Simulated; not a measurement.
# Si₂Mo: two normal modes frozen in

A grid of calculations on Si2Mo (I4/mmm, No. 139; 3 atoms in the cell), to see where the energy is lowest and how it rises around there.

Computed with an electronic-structure code (DFT PBE, scalar-relativistic, plane waves, PAW, unless a step's input says otherwise).

7 further runs of the same task are left out: 7 set aside as unsound or not needed. Runs told in other sessions of the task aren't counted.

**What was measured.**

From “Giant magnetoresistance, Fermi surface topology, Shoenberg effect and vanishing quantum oscillations in type-II Dirac semimetal candidates MoSi2 and WSi2”, 2022, arxiv:2202.05362, for a powder of Si2Mo: lattice constant a 3.20519 Å; lattice constant c 7.84461 Å.

The results are compared with them further down.

## 1. The structure to begin with

The structure is tetragonal, space group I4/mmm (No. 139). The conventional cell has a = 3.200 Å, b = 3.200 Å, c = 7.861 Å, α = 90.00°, β = 90.00°, γ = 90.00°. Around Si (site symmetry 4mm) lie 5 Si at 2.61 to 2.63 Å and 5 Mo at 2.62 Å. Mo (site symmetry 4/mmm) has 10 Si at 2.62 Å in its first shell of neighbours.

Structure file:

```xyz
3
Lattice="-1.6000 1.6000 3.9305 1.6000 -1.6000 3.9305 1.6000 1.6000 -3.9305" Properties=species:S:1:pos:R:3 pbc="T T T"
Si    0.0000    0.0000    2.6177
Si    0.0000    0.0000    5.2433
Mo    0.0000    0.0000    0.0000
```

Source of the structure: the Crystallography Open Database.

## 2. Quick check of gap, pressure and forces

input.yaml reads:

```yaml
crystal:
  lattice:
    - [-1.6, 1.6, 3.9305]
    - [1.6, -1.6, 3.9305]
    - [1.6, 1.6, -3.9305]
  atoms:
    - { symbol: Si, position: [0.333, 0.333, 0.0] }
    - { symbol: Si, position: [0.667, 0.667, 0.0] }
    - { symbol: Mo, position: [0.0, 0.0, 0.0] }
basis:
  ecutwfc: 420
kpoints:
  mp_grid: { grid: [8, 8, 8] }
hamiltonian:
  xc: pbe
  pseudopotentials: { kind: paw, paw: { folder: soft_1 } }
scf:
  occupations: { method: gaussian, width: 0.1 }
output:
  forces: true
  stress: true
  eigenvalues: true
```

On the command line:

```sh
$ dft run input.yaml --threads 2 --pin off --max-ram 4096MiB --backend cpu --events-out ev --progress --plain --runs-dir out
```

Log, cut to the lines that bear on the results:

```text
Warning: RAYON_NUM_THREADS=2 ignored (pool sized by the plan → 2); use --threads N
[...]
Pseudopotentials: kind: paw
Pseudopotential: Si, paw, valence charge 4, recommended cutoff 420 eV (normal), <dir>
Pseudopotential: Mo, paw, valence charge 14, recommended cutoff 420 eV (normal), <dir>
Functional definition: PBE
[...]
Crystal: 3 atoms, lattice volume = 40.248 Å³
Basis set: ecut = 420 eV, 769 PW (Γ), FFT grids on a1+a3, a2+a3, a3, exchange–correlation on 48×48×64 points (8 copies of the dense FFT grid, shifted against one another)
Bands: 15, of which v1, the nominal top of the filled ones, is band 11 counted from 1 (10 counted from 0)
Symmetry: 16 space group operations
[...]
SCF converged after 7 iterations
Free energy (F): -6229.154517 eV
[...]
E sigma→0 (E₀):  -6229.154080 eV
Entropy (-TS):   -0.000876 eV (-0.292 meV/atom)
Fermi energy:    15.881599 eV
[...]
--- Forces (eV/Å), atoms counted from 1 ---
  atom   1  Si     0.00000000     0.00000000     0.31740168
  atom   2  Si    -0.00000000     0.00000000    -0.31740168
  atom   3  Mo     0.00000000    -0.00000000     0.00000000
[...]
--- Stress (GPa, compression-positive) ---
        2.759286       0.000000       0.000000
        0.000000       2.759286       0.000000
        0.000000       0.000000       1.206558
  P = ⅓ Tr σ = 2.2417 GPa (22.417 kbar)
--- Band table (eV; the first three rows and the last of 59) ---
  k-point 0: bands = ["-44.7659", "-18.9307", "-18.8217", "-18.8217", "2.5045", "9.6269", "12.4985", "12.9540", "13.3058", "13.3058", "16.3846", "19.0376", "19.0781", "19.6056", "19.6056"]
[...]
```

Run time: 0.93 s. Hardware: 2 threads of Arm Neoverse V2, shared host; peak memory 0.32 GiB.

The probe gives pressure 2.2 GPa, largest force 0.32 eV/Å, gap on this mesh none (metal). By this gap the next run takes a mesh of 18×18×18.

## 3. The relaxation

input.yaml: that of step 2 with these lines changed.

```diff
@@ -12,3 +12,3 @@
 kpoints:
-  mp_grid: { grid: [8, 8, 8] }
+  mp_grid: { grid: [18, 18, 18] }
 hamiltonian:
@@ -22 +22,10 @@
   eigenvalues: true
+  write_density: true
+  write_potential: true
+  elf: true
+  volumetric_format: npy
+relax:
+  adjacent_minimum: "off"
+  f_tol: 0.005
+  max_steps: 80
+  cell: { stress_tol: 0.05 }
```

On the command line:

```sh
$ dft run input.yaml --threads 2 --pin off --max-ram 4096MiB --backend cpu --events-out ev --progress --plain --runs-dir out
```

Log:

```text
Warning: RAYON_NUM_THREADS=2 ignored (pool sized by the plan → 2); use --threads N
Engine: dft, aarch64-unknown-linux-gnu
Pseudopotentials: kind: paw
Pseudopotential: Si, paw, valence charge 4, recommended cutoff 420 eV (normal), <dir>
Pseudopotential: Mo, paw, valence charge 14, recommended cutoff 420 eV (normal), <dir>
Functional definition: PBE
  parameter kappa = 0.804
  parameter beta = 0.06672455060314922
  exchange = pbe_x(kappa = kappa, mu = beta*pi^2/3)
  correlation = pbe_c(beta = beta)
Crystal: 3 atoms, lattice volume = 40.248 Å³
Basis set: ecut = 420 eV, 769 PW (Γ), exchange–correlation on 64×64×64 points (8 copies of the dense FFT grid, shifted against one another)
Bands: 15, of which v1, the nominal top of the filled ones, is band 11 counted from 1 (10 counted from 0)
Symmetry: 16 space group operations
Space group: I4/mmm (ITA 139), of the structure as read, at distance tolerance 3.4e-5 Å
k-points: 480 of 5832
Non-local potential: Si, projectors of the file, l = 0: 2, l = 1: 2, l = 2: 1
Non-local potential: Mo, projectors of the file, l = 0: 3, l = 1: 2, l = 2: 2, l = 3: 1
PAW form: soft (Blöchl's): semilocal exchange-correlation on the pseudo side does not see the compensation charge
PAW one-centre angular grid: Si, 110 points (default); XC on 64 Gauss nodes
PAW one-centre angular grid: Mo, 590 points (default); XC on 64 Gauss nodes
Initial density: superposition of atomic densities (chi_scale 0.1, normalization cell, long waves kept (reshape's long-wave potential 0.00 eV rms))
Initial wavefunctions: pseudopotential atomic-orbital guess
Functional: x = pbe(κ = 0.804, μ = 0.2195149727645171), c = pbe(β = 0.06672455060314922)
SCF iter   1: F=—  HF=-6230.386101 eV  |F-HF|=—  |Δ(HF+E_count)|=         —  Δρ=9.30e-2  dr2=5.39e0  ethr=3.10e-3  ⟨swp⟩=5.6  Hψ=42491  notcnv=0
preconditioner: auto → Kerker (q_TF=auto, 2.467 Å⁻¹)  [metal: Δε(μ)=0.031 eV  Ē_g=8.107 eV  σ=0.100 eV  W_gap=0.17  n_scr=10 (ndim 8)  ℏωp=21.9 eV  f_vac=0.000  D(μ)=0.61/eV (n_scr^D=2)]
SCF iter   2: F=—  HF=-6229.204517 eV  |F-HF|=—  |Δ(HF+E_count)|=    1.18e0  Δρ=3.07e-2  dr2=2.80e-1  ethr=3.10e-3  ⟨swp⟩=2.4  Hψ=18025  notcnv=0  defer=13
SCF iter   3: F=—  HF=-6229.163807 eV  |F-HF|=—  |Δ(HF+E_count)|=   4.07e-2  Δρ=1.50e-2  dr2=6.49e-2  ethr=1.27e-3  ⟨swp⟩=2.3  Hψ=10646  notcnv=0  defer=13
SCF iter   4: F=—  HF=-6229.153545 eV  |F-HF|=—  |Δ(HF+E_count)|=   1.03e-2  Δρ=2.57e-3  dr2=2.84e-3  ethr=2.95e-4  ⟨swp⟩=2.8  Hψ=11883  notcnv=0  defer=13
SCF iter   5: F=—  HF=-6229.152846 eV  |F-HF|=—  |Δ(HF+E_count)|=   7.00e-4  Δρ=3.48e-4  dr2=8.79e-5  ethr=1.29e-5  ⟨swp⟩=2.8  Hψ=11830  notcnv=0  defer=13
SCF iter   6: F=—  HF=-6229.152839 eV  |F-HF|=—  |Δ(HF+E_count)|=   6.77e-6  Δρ=3.19e-5  dr2=5.34e-7  ethr=4.00e-7  ⟨swp⟩=2.2  Hψ=9198  notcnv=0  defer=13
SCF iter   7: F=-6229.152839 eV  HF=-6229.152839 eV  |F-HF|=8.51e-9  |Δ(HF+E_count)|=   8.47e-8  Δρ=5.68e-6  dr2=1.57e-8  ethr=4.55e-10  ⟨swp⟩=9.3  Hψ=50434  notcnv=0
SCF 1 converged in 7 iterations: F = -6229.152839 eV  dr2 = 1.57e-8
relax step   1: F+E_penalty+E_count = -6229.15283878 eV  Δ(F+E_penalty+E_count) = +0.000e0 eV  max|allowed force component| = 2.839e-1 eV/Å  Δτ_max = 0.0000 Å  P = +2.252 GPa  Ω = 40.248 Å³  (7 SCF iters, dr2 threshold 1.00e-7 eV, accepted)
Crystal: 3 atoms, lattice volume = 40.817 Å³
Basis set: ecut = 420 eV, 793 PW (Γ), exchange–correlation on 64×64×64 points (8 copies of the dense FFT grid, shifted against one another)
Initial density: handed on by an earlier stage of this run
Initial wavefunctions: those handed on with the density
iter 1 solved again at ethr=4.46e-6 eV; its pass at ethr=3.10e-3 eV (dr2=9.81e-4 eV) is discarded
SCF iter   1: F=—  HF=-6229.160720 eV  |F-HF|=—  |Δ(HF+E_count)|=         —  Δρ=1.36e-3  dr2=9.98e-4  ethr=4.46e-6  ⟨swp⟩=2.0  Hψ=45256  notcnv=0
preconditioner: auto → Kerker (q_TF=auto, 2.461 Å⁻¹)  [metal: Δε(μ)=0.011 eV  Ē_g=7.628 eV  σ=0.100 eV  W_gap=0.06  n_scr=10 (ndim 8)  ℏωp=21.7 eV  f_vac=0.000  D(μ)=0.23/eV (n_scr^D=0)]
SCF iter   2: F=—  HF=-6229.160527 eV  |F-HF|=—  |Δ(HF+E_count)|=   1.94e-4  Δρ=6.38e-4  dr2=1.14e-4  ethr=4.46e-6  ⟨swp⟩=2.1  Hψ=8342  notcnv=0
SCF iter   3: F=—  HF=-6229.160518 eV  |F-HF|=—  |Δ(HF+E_count)|=   8.78e-6  Δρ=2.55e-4  dr2=2.29e-5  ethr=5.19e-7  ⟨swp⟩=1.0  Hψ=7291  notcnv=0
SCF iter   4: F=—  HF=-6229.160513 eV  |F-HF|=—  |Δ(HF+E_count)|=   4.44e-6  Δρ=3.27e-5  dr2=5.00e-7  ethr=1.04e-7  ⟨swp⟩=2.5  Hψ=10640  notcnv=0
SCF iter   5: F=-6229.160513 eV  HF=-6229.160513 eV  |F-HF|=1.12e-8  |Δ(HF+E_count)|=   1.32e-7  Δρ=5.71e-6  dr2=1.57e-8  ethr=1.36e-9  ⟨swp⟩=8.5  Hψ=47535  notcnv=0
SCF 2 converged in 5 iterations: F = -6229.160513 eV  dr2 = 1.57e-8
relax step   2: F+E_penalty+E_count = -6229.16051314 eV  Δ(F+E_penalty+E_count) = -7.674e-3 eV  max|allowed force component| = 8.129e-2 eV/Å  Δτ_max = 0.0122 Å  P = -0.410 GPa  Ω = 40.817 Å³  energy of the carried Pulay correction = -7.879e-5 eV  (5 SCF iters, dr2 threshold 3.00e-7 eV, accepted)
Crystal: 3 atoms, lattice volume = 40.760 Å³
iter 1 solved again at ethr=5.94e-7 eV; its pass at ethr=3.10e-3 eV (dr2=1.31e-4 eV) is discarded
SCF iter   1: F=—  HF=-6229.161237 eV  |F-HF|=—  |Δ(HF+E_count)|=         —  Δρ=4.28e-4  dr2=1.68e-4  ethr=5.94e-7  ⟨swp⟩=2.0  Hψ=43582  notcnv=0
preconditioner: auto → Kerker (q_TF=auto, 2.462 Å⁻¹)  [metal: Δε(μ)=0.010 eV  Ē_g=7.640 eV  σ=0.100 eV  W_gap=0.06  n_scr=10 (ndim 8)  ℏωp=21.8 eV  f_vac=0.000  D(μ)=0.23/eV (n_scr^D=0)]
SCF iter   2: F=—  HF=-6229.161216 eV  |F-HF|=—  |Δ(HF+E_count)|=   2.11e-5  Δρ=2.36e-4  dr2=5.00e-5  ethr=5.94e-7  ⟨swp⟩=1.4  Hψ=7998  notcnv=0
SCF iter   3: F=—  HF=-6229.161199 eV  |F-HF|=—  |Δ(HF+E_count)|=   1.69e-5  Δρ=8.91e-5  dr2=8.04e-6  ethr=2.27e-7  ⟨swp⟩=2.2  Hψ=10212  notcnv=0
SCF iter   4: F=-6229.161197 eV  HF=-6229.161197 eV  |F-HF|=4.39e-8  |Δ(HF+E_count)|=   1.95e-6  Δρ=1.68e-5  dr2=9.32e-8  ethr=1.36e-9  ⟨swp⟩=7.1  Hψ=47801  notcnv=0
SCF 3 converged in 4 iterations: F = -6229.161197 eV  dr2 = 9.32e-8
relax step   3: F+E_penalty+E_count = -6229.16119662 eV  Δ(F+E_penalty+E_count) = -6.835e-4 eV  max|allowed force component| = 1.863e-2 eV/Å  Δτ_max = 0.0033 Å  P = -0.114 GPa  Ω = 40.760 Å³  energy of the carried Pulay correction = -7.091e-5 eV  (4 SCF iters, dr2 threshold 3.00e-7 eV, accepted)
Crystal: 3 atoms, lattice volume = 40.740 Å³
iter 1 solved again at ethr=2.57e-8 eV; its pass at ethr=3.10e-3 eV (dr2=5.65e-6 eV) is discarded
SCF iter   1: F=—  HF=-6229.161215 eV  |F-HF|=—  |Δ(HF+E_count)|=         —  Δρ=8.34e-5  dr2=6.36e-6  ethr=2.57e-8  ⟨swp⟩=2.0  Hψ=43577  notcnv=0
preconditioner: auto → Kerker (q_TF=auto, 2.462 Å⁻¹)  [metal: Δε(μ)=0.010 eV  Ē_g=7.644 eV  σ=0.100 eV  W_gap=0.06  n_scr=10 (ndim 8)  ℏωp=21.8 eV  f_vac=0.000  D(μ)=0.23/eV (n_scr^D=0)]
SCF iter   2: F=—  HF=-6229.161226 eV  |F-HF|=—  |Δ(HF+E_count)|=   1.04e-5  Δρ=4.93e-5  dr2=2.14e-6  ethr=2.57e-8  ⟨swp⟩=1.0  Hψ=7223  notcnv=0
SCF iter   3: F=—  HF=-6229.161225 eV  |F-HF|=—  |Δ(HF+E_count)|=   7.00e-7  Δρ=1.63e-5  dr2=2.61e-7  ethr=9.74e-9  ⟨swp⟩=2.1  Hψ=9951  notcnv=0
SCF iter   4: F=-6229.161225 eV  HF=-6229.161225 eV  |F-HF|=9.39e-10  |Δ(HF+E_count)|=   6.03e-8  Δρ=3.12e-6  dr2=2.84e-9  ethr=2.00e-10  ⟨swp⟩=5.8  Hψ=40822  notcnv=0
SCF 4 converged in 4 iterations: F = -6229.161225 eV  dr2 = 2.84e-9
relax step   4: F+E_penalty+E_count = -6229.16122501 eV  Δ(F+E_penalty+E_count) = -2.838e-5 eV  max|allowed force component| = 2.767e-4 eV/Å  Δτ_max = 0.0010 Å  P = +0.003 GPa  Ω = 40.740 Å³  energy of the carried Pulay correction = -6.812e-5 eV  (4 SCF iters, dr2 threshold 4.40e-8 eV, accepted)
Initial wavefunctions: pseudopotential atomic-orbital guess (no wavefunctions were taken with the density)
iter 1 solved again at ethr=3.62e-8 eV; its pass at ethr=3.10e-3 eV (dr2=7.96e-6 eV) is discarded
SCF iter   1: F=—  HF=-6229.161277 eV  |F-HF|=—  |Δ(HF+E_count)|=         —  Δρ=5.52e-5  dr2=4.42e-8  ethr=3.62e-8  ⟨swp⟩=3.0  Hψ=61720  notcnv=0
SCF iter   2: F=—  HF=-6229.161290 eV  |F-HF|=—  |Δ(HF+E_count)|=   1.33e-5  Δρ=2.81e-5  dr2=1.17e-8  ethr=2.01e-10  ⟨swp⟩=2.5  Hψ=11520  notcnv=0
SCF iter   3: F=—  HF=-6229.161290 eV  |F-HF|=—  |Δ(HF+E_count)|=   5.30e-7  Δρ=1.01e-6  dr2=3.89e-10  ethr=5.33e-11  ⟨swp⟩=2.6  Hψ=11066  notcnv=0
SCF iter   4: F=—  HF=-6229.161290 eV  |F-HF|=—  |Δ(HF+E_count)|=  7.46e-11  Δρ=3.86e-7  dr2=3.84e-11  ethr=1.77e-12  ⟨swp⟩=2.4  Hψ=10069  notcnv=0
SCF iter   5: F=-6229.161290 eV  HF=-6229.161290 eV  |F-HF|=9.09e-13  |Δ(HF+E_count)|=  1.91e-11  Δρ=7.59e-8  dr2=2.17e-12  ethr=1.00e-12  ⟨swp⟩=5.1  Hψ=28681  notcnv=0
SCF 5 converged in 5 iterations: F = -6229.161290 eV  dr2 = 2.17e-12
relax step   5: F+E_penalty+E_count = -6229.16129039 eV  Δ(F+E_penalty+E_count) = -6.539e-5 eV  max|allowed force component| = 2.672e-4 eV/Å  Δτ_max = 0.0000 Å  P = +0.002 GPa  Ω = 40.740 Å³  stress off target by 2.96e-3 GPa  SCF on the basis re-selected at this cell (its energy is not comparable with the rows above)  (5 SCF iters)
basis re-selected at this cell: Δ(F+E_penalty+E_count) = -6.539e-5 eV, ΔP = -0.002 GPa vs the last step (what re-selecting the basis moved, of the pressure what is left beyond the Pulay correction that the steps carried, after the strain that the cell walked since its last selection, with what the two solves' SCF thresholds leave and, on support functions, any second-order correction that the steps lacked; it is no measure of the basis error at this ecutwfc). This SCF's stress stands 2.96e-3 GPa from its target on what of the cell is left free (relax.cell.stress_tol is 5.00e-2 GPa) and its largest allowed force component is 2.67e-4 eV/Å (relax.f_tol is 5.00e-3 eV/Å): within both
SCF converged after 5 iterations
Free energy (F): -6229.161290 eV
Harris-Foulkes:  -6229.161290 eV  (|F-HF|=9.09e-13)
Internal energy: -6229.160132 eV  (E = F + TS)
E sigma→0 (E₀):  -6229.160711 eV
Entropy (-TS):   -0.001158 eV (-0.386 meV/atom)
Fermi energy:    15.720401 eV
--- Per-component energies (eV) ---
  E_band       = -51.610862
  E_kinetic    = 510.980620
  E_local      = -1138.344881  (includes V_loc(G=0)·N_el)
  E_nonlocal   = 192.324088
  E_hartree    = 433.399268
  E_xc         = -292.888808
  E_vxc        = -320.416568  (∫ρ·V_xc dr)
  E_paw        = -4234.987336  (= ΣΔE_a)
  E_vpaw       = -162.952763  (= ΣTr[D̂ρ^β])
  E_aug_tail   = 0.000123  (compensation charges beyond the density's cutoff)
  E_ewald      = -1699.643205
  E_smearing   = -0.001158  (= −TS)
  E_closure    = 0.000000  (closes the sum)
  Σ components = -6229.161290   (vs F -6229.161290, Δ=0.00e0)
--- Forces (eV/Å), atoms counted from 1 ---
  atom   1  Si    -0.00000000     0.00000000    -0.00026716
  atom   2  Si     0.00000000    -0.00000000     0.00026716
  atom   3  Mo    -0.00000000     0.00000000     0.00000000
  max |Σ_I F_I| component: 1.39e-17 eV/Å
--- Stress (GPa, compression-positive) ---
        0.001064      -0.000000       0.000000
       -0.000000       0.001064       0.000000
        0.000000       0.000000       0.002962
  P = ⅓ Tr σ = 0.0017 GPa (0.017 kbar)
--- Band table (eV; the first three rows and the last of 480) ---
  k-point 0: bands = ["-45.0152", "-19.1521", "-19.0824", "-19.0824", "2.4017", "9.4148", "12.2994", "12.7325", "13.1374", "13.1374", "16.0781", "18.7966", "18.9721", "19.1937", "19.1937"]
  k-point 1: bands = ["-45.0142", "-19.1506", "-19.0896", "-19.0886", "2.4964", "9.4993", "11.9315", "12.7572", "12.8951", "13.5416", "15.7140", "18.4728", "19.0531", "19.1418", "19.2397"]
  k-point 2: bands = ["-45.0112", "-19.1465", "-19.1102", "-19.1064", "2.7762", "9.7353", "11.4085", "12.3073", "12.8348", "14.1077", "14.8440", "18.0083", "18.9807", "19.3482", "19.3801"]
  k-point 479: bands = ["-45.0147", "-19.1748", "-19.0840", "-19.0840", "4.2741", "5.6889", "12.2677", "13.5736", "15.1534", "15.1534", "15.2380", "15.2380", "16.2082", "20.4133", "20.7077"]
--- Relaxed structure (4 steps of the walk, 4 accepted, 1 SCFs on fresh bases) ---
  F+E_penalty+E_count = -6229.16129039 eV   max|allowed force component| = 2.672e-4 eV/Å   (the final SCF, on the basis selected at the relaxed cell)
  cell:  # Å, volume = 40.7396 Å³
    - [-1.6084858705451166, 1.6084858705451166, 3.9366136217150864]
    - [1.6084858705451166, -1.6084858705451166, 3.9366136217150864]
    - [1.6084858705451166, 1.6084858705451166, -3.9366136217150864]
  atoms:
    - { symbol: Si, position: [0.33509711893757105, 0.33509711893757105, 7.693542560602865e-34] }
    - { symbol: Si, position: [0.6649028810624291, 0.6649028810624291, 8.266007595429042e-34] }
    - { symbol: Mo, position: [-9.194777360687812e-20, -9.194777360687982e-20, -1.6490618416235596e-33] }
```

Run time: 38 s. Hardware: 2 threads of Arm Neoverse V2, shared host; peak memory 0.57 GiB.

Step by step:

| step | E - E(step 1) (eV/cell) | largest force component (eV/Å) | pressure (GPa) | volume (Å³) |
| --- | --- | --- | --- | --- |
| 1 | 0.0000 | 0.2839 | 2.25 | 40.25 |
| 2 | -0.0077 | 0.0813 | -0.41 | 40.82 |
| 3 | -0.0084 | 0.0186 | -0.11 | 40.76 |
| 4 | -0.0084 | 0.0003 | 0.00 | 40.74 |
| 5 | -0.0085 | 0.0003 | 0.00 | 40.74 |

Step 1 is the start. Step 5 repeats the geometry before it on a plane-wave basis chosen anew for that cell, so its energy need not be comparable with the rows above.

Lengths and angles in the start's conventional setting:

|  | before | after | change |
| --- | --- | --- | --- |
| a (Å) | 3.200 | 3.217 | +0.5 % |
| b (Å) | 3.200 | 3.217 | +0.5 % |
| c (Å) | 7.861 | 7.873 | +0.2 % |
| volume (Å³/atom) | 13.42 | 13.58 | +1.2 % |
| shortest distance (Å) | 2.612 | 2.597 | -0.6 % |
| space group (0.01 Å) | I4/mmm | I4/mmm | same |

Forces and stress were held to the start's 16 operations: a distortion of lower symmetry was not tested.

Axes a, b and c in the maps are those of this run's conventional cell (a, b, c = 3.217, 3.217, 7.873 Å).

Density in a lattice plane of the grid's cell (edges 3.22 and 7.87 Å, at 0.000 of the third edge), which holds Si and Mo.

Ten even steps from '0' (0.14 e/Å³) to '9' (7.00 e/Å³):
```
8620000026
2100000001
0000000000
0000000000
0000000000
0000000000
0000000000
0000000000
0000000000
0000000000
0000000000
0000000000
0000000000
0000000000
0000000000
0000000000
0000000000
2100000001
8620000026
9940000049
```
Columns run along the first of these edges and rows up along the second, over one cell in 10 and 20 even steps from the bottom left corner. Atoms in the plane (fractional): Si at (0.00, 0.34), Si at (0.00, 0.66), Mo at (0.00, 0.00).

ELF in the same plane.

Ten even steps from '0' (0.11) to '9' (0.72):
```
9971141179
5521343125
2233333332
9974101479
9984101489
4355202553
6368535863
2588646885
6776545677
5555434555
6776545677
2588646885
6368535863
4355202553
9984101489
9974101479
2233333332
5521343125
9971141179
3782131287
```
Columns run along the first of these edges and rows up along the second, over one cell in 10 and 20 even steps from the bottom left corner. Atoms in the plane (fractional): Si at (0.00, 0.34), Si at (0.00, 0.66), Mo at (0.00, 0.00).

Both are smooth fields of the valence electrons: close to the nuclei they are not physical.

Outside the cores ELF peaks at 0.78 on the Si–Mo line, 0.9 Å from Si.

[end of part 1 of 3]
